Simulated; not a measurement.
# SiO2 (Cristobalite): a point defect seen from the nuclei (Br on an O site), part 3 of 3

Aim: the field gradients at and around a point defect: Br on an O site in SiO2 (Cristobalite), cell charge +1. The cell is a supercell built from a COD entry. Planned: a single point, then a relaxation, then a check of algorithm with kind.

DFT, PBE, plane-wave PAW, default files, scalar-relativistic, as far as a step names no other. Earlier steps stand in the parts before.

## Step 4: Trying other settings (scf.algorithm = direct_min, scf.eigensolver.kind = davidson)

Input file input.yaml:

```yaml
crystal:
  lattice:
    - [0.0, 4.982, 6.963]
    - [4.982, 0.0, 6.963]
    - [4.982, 4.982, 0.0]
  atoms:
    - { symbol: Si, position: [0.0, 0.0, 0.29897] }
    - { symbol: Si, position: [0.5, 0.5, 0.79897] }
    - { symbol: Si, position: [0.42397, 0.82603, 0.375] }
    - { symbol: Si, position: [0.92397, 0.32603, 0.875] }
    - { symbol: Si, position: [0.25, 0.25, 0.45103] }
    - { symbol: Si, position: [0.75, 0.75, 0.95103] }
    - { symbol: Si, position: [0.07603, 0.67397, 0.125] }
    - { symbol: Si, position: [0.57603, 0.17397, 0.625] }
    - { symbol: Br, position: [0.020855, 0.157275, 0.082615] }
    - { symbol: O, position: [0.520855, 0.657275, 0.582615] }
    - { symbol: O, position: [0.385745, 0.042385, 0.354145] }
    - { symbol: O, position: [0.885745, 0.542385, 0.854145] }
    - { symbol: O, position: [0.407275, 0.270855, 0.489255] }
    - { symbol: O, position: [0.907275, 0.770855, 0.989255] }
    - { symbol: O, position: [0.292385, 0.635745, 0.967725] }
    - { symbol: O, position: [0.792385, 0.135745, 0.467725] }
    - { symbol: O, position: [0.114255, 0.457615, 0.282275] }
    - { symbol: O, position: [0.614255, 0.957615, 0.782275] }
    - { symbol: O, position: [0.092725, 0.229145, 0.667385] }
    - { symbol: O, position: [0.592725, 0.729145, 0.167385] }
    - { symbol: O, position: [0.207615, 0.864255, 0.395855] }
    - { symbol: O, position: [0.707615, 0.364255, 0.895855] }
    - { symbol: O, position: [0.479145, 0.342725, 0.760745] }
    - { symbol: O, position: [0.979145, 0.842725, 0.260745] }
total_charge: 1
kpoints:
  mp_grid: { grid: [3, 3, 3] }
scf:
  occupations: { method: fermi_dirac, width: 0.01 }
  algorithm: direct_min
  eigensolver: { kind: davidson }
hamiltonian:
  xc: pbe
  pseudopotentials: { kind: paw }
output:
  forces: true
  stress: true
  populations: true
  efg:
    quadrupole_moments_barn: { Br: 0.2579, O: -0.02558 }
    contact_densities: true
  write_density: true
  write_potential: true
  elf: true
  volumetric_format: npy
```

On the command line:

```
> dft run input.yaml --threads 1 --pin off --max-ram 3072MiB --backend cpu --events-out ev --progress --plain --runs-dir out
```

The program printed:

```text
Warning: RAYON_NUM_THREADS=1 ignored (pool sized by the plan → 1); use --threads N
Engine: dft, x86_64-unknown-linux-gnu
Pseudopotentials: kind: paw
Pseudopotential: Si, paw, valence charge 4, recommended cutoff 420 eV (normal), Si.paw
Pseudopotential: Br, paw, valence charge 7, recommended cutoff 420 eV (normal), Br.paw
Pseudopotential: O, paw, valence charge 6, recommended cutoff 420 eV (normal), O.paw
Functional definition: PBE
  parameter kappa = 0.804
  parameter beta = 0.06672455060314922
  exchange = pbe_x(kappa = kappa, mu = beta*pi^2/3)
  correlation = pbe_c(beta = beta)
Crystal: 24 atoms, lattice volume = 345.648 Å³
Basis set: ecut = 420 eV, 6755 PW (Γ), exchange–correlation on 120×120×96 points (8 copies of the dense FFT grid, shifted against one another)
Bands: 88, of which v1, the nominal top of the filled ones, is band 64 counted from 1 (63 counted from 0)
Symmetry: 1 space group operations
Space group: P1 (ITA 1), of the structure as read, at distance tolerance 7.0e-5 Å
k-points: 14 of 27 (time reversal used)
Non-local potential: Si, projectors of the file, l = 0: 2, l = 1: 2, l = 2: 2
Non-local potential: Br, projectors of the file, l = 0: 2, l = 1: 2, l = 2: 2
Non-local potential: O, projectors of the file, l = 0: 2, l = 1: 2, l = 2: 1
PAW form: soft (Blöchl's): semilocal exchange-correlation on the pseudo side does not see the compensation charge
PAW one-centre angular grid: Si, 110 points (default); XC on 64 Gauss nodes
PAW one-centre angular grid: Br, 110 points (default); XC on 64 Gauss nodes
PAW one-centre angular grid: O, 110 points (default); XC on 64 Gauss nodes
Initial density: superposition of atomic densities (neutral atoms scaled as one to the charged cell's electrons: chi_scale 0, normalization atom), corrected by the library's trained network
Initial wavefunctions: pseudopotential atomic-orbital guess
Functional: x = pbe(κ = 0.804, μ = 0.2195149727645171), c = pbe(β = 0.06672455060314922)
SCF iter   1: F=—  HF=-16394.427385 eV  |F-HF|=—  |Δ(HF+E_count)|=         —  Δρ=1.64e-2  dr2=9.17e-1  ethr=1.77e-3  ⟨swp⟩=11.6  Hψ=7343  notcnv=0
preconditioner: auto → Resta (q_TF=auto, 2.312 Å⁻¹)  ε∞=2.8  [insulator: Δε(μ)=6.045 eV  Ē_g=16.700 eV  σ=0.010 eV  W_gap=1.00  n_scr=68 (ndim 8)  ℏωp=22.6 eV  f_vac=0.207  D(μ)=0.00/eV (n_scr^D=0)  ε∞_Penn≈2.8]
SCF iter   2: F=—  HF=-16394.310688 eV  |F-HF|=—  |Δ(HF+E_count)|=   1.17e-1  Δρ=1.49e-2  dr2=4.96e-1  ethr=7.16e-4  ⟨swp⟩=6.4  Hψ=4098  notcnv=0  defer=2
iter 3 solved again at ethr=3.36e-6 eV; its pass at ethr=3.87e-4 eV (dr2=4.30e-3 eV) is discarded
SCF iter   3: F=—  HF=-16394.154145 eV  |F-HF|=—  |Δ(HF+E_count)|=   1.57e-1  Δρ=7.98e-4  dr2=5.07e-3  ethr=3.36e-6  ⟨swp⟩=7.9  Hψ=6488  notcnv=0  defer=4
SCF iter   4: F=—  HF=-16394.152153 eV  |F-HF|=—  |Δ(HF+E_count)|=   1.99e-3  Δρ=9.70e-5  dr2=2.81e-5  ethr=3.36e-6  ⟨swp⟩=3.4  Hψ=2845  notcnv=0  defer=313
SCF iter   5: F=—  HF=-16394.152150 eV  |F-HF|=—  |Δ(HF+E_count)|=   2.64e-6  Δρ=4.07e-5  dr2=3.49e-6  ethr=2.19e-8  ⟨swp⟩=6.4  Hψ=3508  notcnv=0  defer=24
SCF iter   6: F=—  HF=-16394.152149 eV  |F-HF|=—  |Δ(HF+E_count)|=   9.41e-7  Δρ=1.33e-5  dr2=4.58e-7  ethr=2.73e-9  ⟨swp⟩=3.4  Hψ=2795  notcnv=0  defer=7
SCF iter   7: F=-16394.152149 eV  HF=-16394.152149 eV  |F-HF|=1.08e-8  |Δ(HF+E_count)|=   1.41e-7  Δρ=1.84e-6  dr2=1.22e-8  ethr=3.58e-10  ⟨swp⟩=2.1  Hψ=2140  notcnv=0  defer=2
SCF 1 converged in 7 iterations: F = -16394.152149 eV  dr2 = 1.22e-8
  Residual-converged pass: ⟨swp⟩=7.0  Hψ=6029  notcnv=0  max |occ|·‖R‖ = 7.6e-9 eV (tolerance 1.0e-8 eV)  dr2=1.62e-8  dr2_onsite=6.23e-10  max |Δocc| = 0.0e0
SCF converged after 7 iterations
Stability not checked: this state was not tested for a lower state beside it, because a direct minimisation reached the state, and no test of it is asked (direct_minimisation; see scf.lower_state_search)
Free energy (F): -16394.152149 eV
Harris-Foulkes:  -16394.152149 eV  (|F-HF|=1.08e-8)
Internal energy: -16394.152149 eV  (E = F + TS)
E sigma→0 (E₀):  -16394.152149 eV
Fermi energy:    4.850803 eV
--- Per-component energies (eV) ---
  E_band       = -664.511674
  E_kinetic    = 3208.733215
  E_local      = -8827.920452  (includes V_loc(G=0)·N_el)
  E_nonlocal   = 1004.580710
  E_hartree    = 3226.964218
  E_xc         = -1832.023867
  E_vxc        = -1914.037032  (∫ρ·V_xc dr)
  E_paw        = -8740.524729  (= ΣΔE_a)
  E_vpaw       = -589.840115  (= ΣTr[D̂ρ^β])
  E_aug_tail   = 0.039057  (compensation charges beyond the density's cutoff)
  E_ewald      = -4434.000301
  E_smearing   = -0.000000  (= −TS)
  E_closure    = 0.000000  (closes the sum)
  E_deformation_potential = 10.920772  (in the stress; not in F)
  Σ components = -16394.152149   (vs F -16394.152149, Δ=0.00e0)
--- Forces (eV/Å), atoms counted from 1 ---
  atom   1  Si     7.10244825    23.19025090   -29.62715907
  atom   2  Si     0.09476255    -0.60980104    -0.32979303
  atom   3  Si    -0.15333532     1.23244065     0.49449717
  atom   4  Si    -4.58724973   -35.48647675    11.53723651
  atom   5  Si    -0.51227505    -0.14787470     0.83906073
  atom   6  Si     0.58069611    -0.25912754     0.63530163
  atom   7  Si    -0.56280494    -0.18091162    -0.42347494
  atom   8  Si     0.61123994    -0.25919371    -0.43956322
  atom   9  Br    -2.52936112    12.19030245    18.00152444
  atom  10  O     -0.07674343     0.06005212     0.36685333
  atom  11  O     -0.12193352    -0.31439599     0.15583818
  atom  12  O     -0.60938633     0.24255208    -0.02495587
  atom  13  O      0.08082227    -0.06806573     0.32210214
  atom  14  O      0.05974922    -0.06921423     0.34885905
  atom  15  O      0.30935502     0.12442777     0.53398755
  atom  16  O     -0.48923747     0.09843858     0.93517994
  atom  17  O     -0.04469615    -0.06954379    -0.56912856
  atom  18  O     -0.14058644    -0.07742513    -0.50373881
  atom  19  O      0.44764792     0.36661566    -0.85481938
  atom  20  O     -0.20608126    -0.05193383    -0.58421714
  atom  21  O      0.14261966    -0.61691417    -0.55010173
  atom  22  O     -0.00044473     0.78841270    -0.05765902
  atom  23  O      0.03174847     0.01198422    -0.32735926
  atom  24  O      0.57303928    -0.09460382     0.12148935
  max |Σ_I F_I| component: 4.00e-5 eV/Å
--- Stress (GPa, compression-positive) ---
        8.421631       6.140179      -5.141952
        6.140175      41.842037     -21.022830
       -5.141949     -21.022831      27.026148
  P = ⅓ Tr σ = 25.7633 GPa (257.633 kbar)
--- PAW observables at the nuclei: V_zz in 10²¹ V/m², potentials from the cell's mean, atoms counted from 1 ---
  atom   1  Si V_zz =    -3.418588   η = 0.0483   by run symmetry: allowed
            electrostatic potential = -1354.525466 V   contact ρ = 12804.570341 e/Å³
  atom   2  Si V_zz =    +0.328802   η = 0.5997   by run symmetry: allowed
            electrostatic potential = -1354.723456 V   contact ρ = 12801.049015 e/Å³
  atom   3  Si V_zz =    +0.455797   η = 0.9719   by run symmetry: allowed
            electrostatic potential = -1354.634148 V   contact ρ = 12801.082665 e/Å³
  atom   4  Si V_zz =    -3.728535   η = 0.0808   by run symmetry: allowed
            electrostatic potential = -1354.531486 V   contact ρ = 12804.748840 e/Å³
  atom   5  Si V_zz =    +0.527670   η = 0.5971   by run symmetry: allowed
            electrostatic potential = -1354.671731 V   contact ρ = 12801.075564 e/Å³
  atom   6  Si V_zz =    +0.360462   η = 0.6108   by run symmetry: allowed
            electrostatic potential = -1354.662269 V   contact ρ = 12801.074875 e/Å³
  atom   7  Si V_zz =    -0.325384   η = 0.8441   by run symmetry: allowed
            electrostatic potential = -1354.720253 V   contact ρ = 12801.072209 e/Å³
  atom   8  Si V_zz =    +0.519320   η = 0.8898   by run symmetry: allowed
            electrostatic potential = -1354.731052 V   contact ρ = 12801.065023 e/Å³
  atom   9  Br V_zz =    +2.385509   η = 0.5459   by run symmetry: allowed   C_q = +14.8760 MHz
            electrostatic potential = -4902.843590 V   contact ρ = 293236.505872 e/Å³
  atom  10  O  V_zz =    +9.234090   η = 0.1420   by run symmetry: allowed   C_q = -5.7115 MHz
            electrostatic potential = -619.028936 V   contact ρ = 2153.399566 e/Å³
  atom  11  O  V_zz =    +8.984329   η = 0.1036   by run symmetry: allowed   C_q = -5.5570 MHz
            electrostatic potential = -618.909574 V   contact ρ = 2153.518611 e/Å³
  atom  12  O  V_zz =    +8.778050   η = 0.1379   by run symmetry: allowed   C_q = -5.4294 MHz
            electrostatic potential = -618.457815 V   contact ρ = 2153.798067 e/Å³
  atom  13  O  V_zz =    +9.199582   η = 0.1481   by run symmetry: allowed   C_q = -5.6901 MHz
            electrostatic potential = -619.038902 V   contact ρ = 2153.418436 e/Å³
  atom  14  O  V_zz =    +9.225027   η = 0.1573   by run symmetry: allowed   C_q = -5.7059 MHz
            electrostatic potential = -619.041677 V   contact ρ = 2153.407490 e/Å³
  atom  15  O  V_zz =    +9.198794   η = 0.1712   by run symmetry: allowed   C_q = -5.6897 MHz
            electrostatic potential = -618.976466 V   contact ρ = 2153.311356 e/Å³
  atom  16  O  V_zz =    +9.050719   η = 0.1056   by run symmetry: allowed   C_q = -5.5981 MHz
            electrostatic potential = -618.537497 V   contact ρ = 2153.603116 e/Å³
  atom  17  O  V_zz =    +9.173757   η = 0.1528   by run symmetry: allowed   C_q = -5.6742 MHz
            electrostatic potential = -618.978379 V   contact ρ = 2153.360134 e/Å³
  atom  18  O  V_zz =    +9.146247   η = 0.1591   by run symmetry: allowed   C_q = -5.6572 MHz
            electrostatic potential = -618.976214 V   contact ρ = 2153.379931 e/Å³
  atom  19  O  V_zz =    +8.965301   η = 0.1270   by run symmetry: allowed   C_q = -5.5452 MHz
            electrostatic potential = -618.444657 V   contact ρ = 2153.664886 e/Å³
  atom  20  O  V_zz =    +9.101053   η = 0.1004   by run symmetry: allowed   C_q = -5.6292 MHz
            electrostatic potential = -618.845125 V   contact ρ = 2153.369630 e/Å³
  atom  21  O  V_zz =    +8.514660   η = 0.2418   by run symmetry: allowed   C_q = -5.2665 MHz
            electrostatic potential = -618.391386 V   contact ρ = 2153.987953 e/Å³
  atom  22  O  V_zz =    +9.032112   η = 0.0831   by run symmetry: allowed   C_q = -5.5866 MHz
            electrostatic potential = -618.536820 V   contact ρ = 2153.567920 e/Å³
  atom  23  O  V_zz =    +9.164327   η = 0.1751   by run symmetry: allowed   C_q = -5.6683 MHz
            electrostatic potential = -619.075543 V   contact ρ = 2153.430698 e/Å³
  atom  24  O  V_zz =    +8.749121   η = 0.1671   by run symmetry: allowed   C_q = -5.4115 MHz
            electrostatic potential = -618.552176 V   contact ρ = 2153.790958 e/Å³
--- Band table (eV; the first three rows and the last of 14) ---
  k-point 0: bands = ["-18.9659", "-17.1155", "-17.0903", "-16.6113", "-16.5664", "-16.5211", "-16.4849", "-15.8745", "-15.6244", "-15.5744", "-15.5350", "-15.4921", "-15.2471", "-15.1871", "-15.1313", "-15.1084", "-9.6399", "-6.8260", "-5.9534", "-5.7166", "-5.6074", "-5.4525", "-5.4204", "-4.7308", "-4.5366", "-4.1825", "-3.4359", "-3.3815", "-3.2643", "-3.1845", "-3.1159", "-2.9358", "-2.8764", "-2.6443", "-1.1692", "-1.1399", "-1.0821", "-0.9881", "-0.8467", "-0.6226", "-0.5276", "-0.4434", "-0.3428", "-0.3304", "-0.2844", "-0.1135", "0.0393", "0.2079", "0.2661", "0.3948", "0.4322", "0.4762", "0.5493", "0.6472", "0.7768", "0.8249", "1.2361", "1.2550", "1.3045", "1.3572", "1.4424", "1.7417", "1.7980", "2.0300", "7.6766", "7.7483", "7.9492", "9.0129", "10.4833", "10.6898", "11.0906", "11.3309", "11.4008", "11.4628", "11.5938", "11.6232", "11.6903", "11.9881", "12.0406", "12.1238", "12.1861", "12.2347", "12.4126", "12.6673", "12.6857", "13.1167", "13.2293", "13.5146"]
[... 3 lines left out ...]
--- Löwdin populations: 24 sites ---
  site symbol       q [e]
     0     Si      2.4125
     1     Si      2.1661
     2     Si      2.1817
     3     Si      2.4110
     4     Si      2.1724
     5     Si      2.1748
     6     Si      2.1739
     7     Si      2.1708
     8     Br      6.3913
     9      O      6.7875
    10      O      6.7877
    11      O      6.7776
    12      O      6.7879
    13      O      6.7879
    14      O      6.7962
    15      O      6.7885
    16      O      6.7936
    17      O      6.7928
    18      O      6.7865
    19      O      6.7956
    20      O      6.7721
    21      O      6.7911
    22      O      6.7877
    23      O      6.7753
  spilling = 0.015137 (of n_electrons = 128.000000)
```

Run time: 2.7 min. Hardware: 1 thread of Intel Xeon Platinum 8488C (Sapphire Rapids), shared host; peak memory 1.2 GiB.

State: gap on the mesh 5.65 eV, largest force 38.288 eV/Å, pressure 25.8 GPa.

Beside the values of step 2 (V_zz in 10²¹ V/m²; 11 of 24 rows, with the four largest changes of size):

| site | atoms | V_zz, PBE | V_zz, new settings | η, PBE | η, new settings |
| --- | --- | --- | --- | --- | --- |
| Br | 9 | 2.39 | 2.39 | 0.55 | 0.55 |
| Si1 | 1 | -3.42 | -3.42 | 0.05 | 0.05 |
| Si4 | 4 | -3.73 | -3.73 | 0.08 | 0.08 |
| O21 | 21 | 8.51 | 8.51 | 0.24 | 0.24 |
| O22 | 22 | 9.03 | 9.03 | 0.08 | 0.08 |
| O19 | 19 | 8.97 | 8.97 | 0.13 | 0.13 |
| O12 | 12 | 8.78 | 8.78 | 0.14 | 0.14 |
| O16 | 16 | 9.05 | 9.05 | 0.11 | 0.11 |
| O24 | 24 | 8.75 | 8.75 | 0.17 | 0.17 |
| O18 | 18 | 9.15 | 9.15 | 0.16 | 0.16 |
| O10 | 10 | 9.23 | 9.23 | 0.14 | 0.14 |

The sizes of the gradients above 0.15 moved by less than 0.1 % at any site. The free energy stayed within 0.1 meV/atom.

Density in a lattice plane of the grid's cell (edges 8.56 and 8.56 Å, at 0.282 of the third edge), which holds Si and O.

Ten even steps from ' ' (0.00 e/Å³) to '@' (7.18 e/Å³):
```
        ..            ..                  ......
::      ......                            ..++++
##::        ....                          ..++@@
%%==..                  ..                  ..++
::::..                  ......                  
                          ....                  
                                                
                                                
..::::..                                        
..==##++..                                      
  ::##@@++..                                    
    ..++**::                                    
        ....                                    
                                                
                                                
                                                
                ....                            
                ::--::                          
                ..--==::                        
                  ..::::..                      
```
Columns run along the first of these edges and rows up along the second, over one cell in 24 and 20 even steps from the bottom left corner. Atoms in the plane (fractional): Si at (0.00, 0.00), O at (0.11, 0.46), O at (0.98, 0.84).

ELF in the same plane.

Ten even steps from ' ' (0.00) to '@' (0.85):
```
--..::**%%##**==::==##%%%%##==      ..**%%@@@@%%
@@**::++%%%%%%##==....------::        ==%%@@@@%%
**@@**::++%%%%%%**::::----::..          ++@@@@++
**%%%%==..==####**--::**%%##++..        ..++@@%%
@@@@@@**::  ::++==::..++@@@@%%**::          ==%%
==##%%**--    ..::..  ::##@@@@%%**::          ..
::::::::::              --##%%%%##==..      ..::
%%##++::..              ..--**####++::      ::**
@@@@@@%%++..                ::==++==::      --##
@@@@**%%%%++..                  ......      ..**
%%@@##--##%%==                                --
==%%@@%%%%@@##::    ....                        
  ::**%%@@@@%%==....::--::                      
      ::==++++==....::==--..      ..            
..        ............::--::      ..::........::
--..      ..--++++--..  ....      ..::::::::--==
++--      ::**%%@@%%**::            ..--------++
++==::      ==%%@@@@@@%%==            ..::::::--
..::--::..  ..++@@@@@@@@%%==          ..........
--..::======::::**@@@@@@@@##--      ..==++++==..
```
Columns run along the first of these edges and rows up along the second, over one cell in 24 and 20 even steps from the bottom left corner. Atoms in the plane (fractional): Si at (0.00, 0.00), O at (0.11, 0.46), O at (0.98, 0.84).

Both are smooth fields of the valence electrons: close to the nuclei they are not physical.

Outside the cores ELF peaks at 0.91 beside Br, off the lines to its neighbours, 0.9 Å from Br; 0.91 between the atoms, 0.9 Å from Br; 0.90 on the Br–Si line, 0.8 Å from Br.

## Step 5: Spectra that follow from step 3

¹⁷O (I = 5/2, Q = -25.58 mb) at 16.4 T, Larmor frequency 94.7 MHz. Second-order quadrupolar shifts of the central transition; chemical shifts are not computed, so all sites share one zero.

| site | count | C_Q (MHz) | η | ν_Q (MHz) | δ_QIS (ppm) |
| --- | --- | --- | --- | --- | --- |
| O21 | 1 | -6.06 | 0.29 | 0.909 | -25.3 |
| O12 | 1 | -5.64 | 0.28 | 0.847 | -21.9 |
| O19 | 1 | -5.86 | 0.17 | 0.879 | -23.2 |
| O11 | 1 | -6.14 | 0.11 | 0.921 | -25.3 |
| O16 | 1 | -6.14 | 0.10 | 0.921 | -25.3 |
| O22 | 1 | -5.34 | 0.48 | 0.801 | -20.6 |

¹⁷O central transition, under fast magic-angle spinning:

kHz, intensity and a bar:
```
     -6.2          0 
     -6.0          2 #
     -5.7          4 #
     -5.4          5 ##
     -5.1          6 ##
     -4.9          8 ##
     -4.6          9 ###
     -4.3         11 ###
     -4.0         20 ######
     -3.7         47 ##############
     -3.5         71 #####################
     -3.2         72 ######################
     -2.9         70 #####################
     -2.6         71 #####################
     -2.4         68 ####################
     -2.1         66 ####################
     -1.8         70 #####################
     -1.5         84 #########################
     -1.2        100 ##############################
     -1.0         99 ##############################
     -0.7         60 ##################
     -0.4         22 ######
     -0.1          3 #
      0.1          0
```

## Step 6: What came out

The summary covers parts 1 to 3.

```
                                                                                              quantity                                                                                                                                                                          value
                                                                                        state (step 3)                                                                                                            gap on the mesh 5.34 eV, largest force 0.020 eV/Å, pressure 3.2 GPa
                                                                      V_zz by site, step 3 (10²¹ V/m²)                                                                                              Br -38.4, Si4 6.87, Si1 6.83, O21 9.80, O12 9.13, O19 9.47, O11 9.93, O16 9.93, …
                                                                           largest C_Q in size, step 3                                                                                                                                                            239 MHz, ⁸¹Br at Br
                                                                  step 3 (ions relaxed) against step 2  11 % in the median, over a factor of two at the site that moves most (small gradients counted from 0.15; Br, 2.39 to -38.4), with a change of sign at Br, Si1, Si4 and others
step 4 (scf.algorithm = direct_min, scf.eigensolver.kind = davidson) against step 2, before relaxation                                                                                                                                                    less than 0.1 % at any site
```

What this shows: Site Br (2 Si at 2.30–2.32 Å, angle 116°) carries the largest gradient. The runs allow no spin. Moves of at most 0.71 Å on relaxation changed gradients by over a factor of two in size at the worst site (11 % in the median) (gradients over 0.15 counted), so at some sites the starting positions were a poor guide. At 16.4 T the ¹⁷O line of the largest coupling listed spans about 5.3 kHz under magic-angle spinning and 14 kHz static, from the quadrupolar part alone (no shift anisotropy). The defect repeats with the cell of 24 atoms, so it feels its images: sites between two images don't show the values beside a lone defect, and zeros or small values of η there can come from the images' arrangement. O and Si carry a gradient in the pure host already, so the values there aren't the defect's effect alone. A uniform background compensates the cell's charge.

The gaps are Kohn-Sham values of a semilocal functional, not quasiparticle or optical gaps. Such gaps usually fall short of the measured ones.
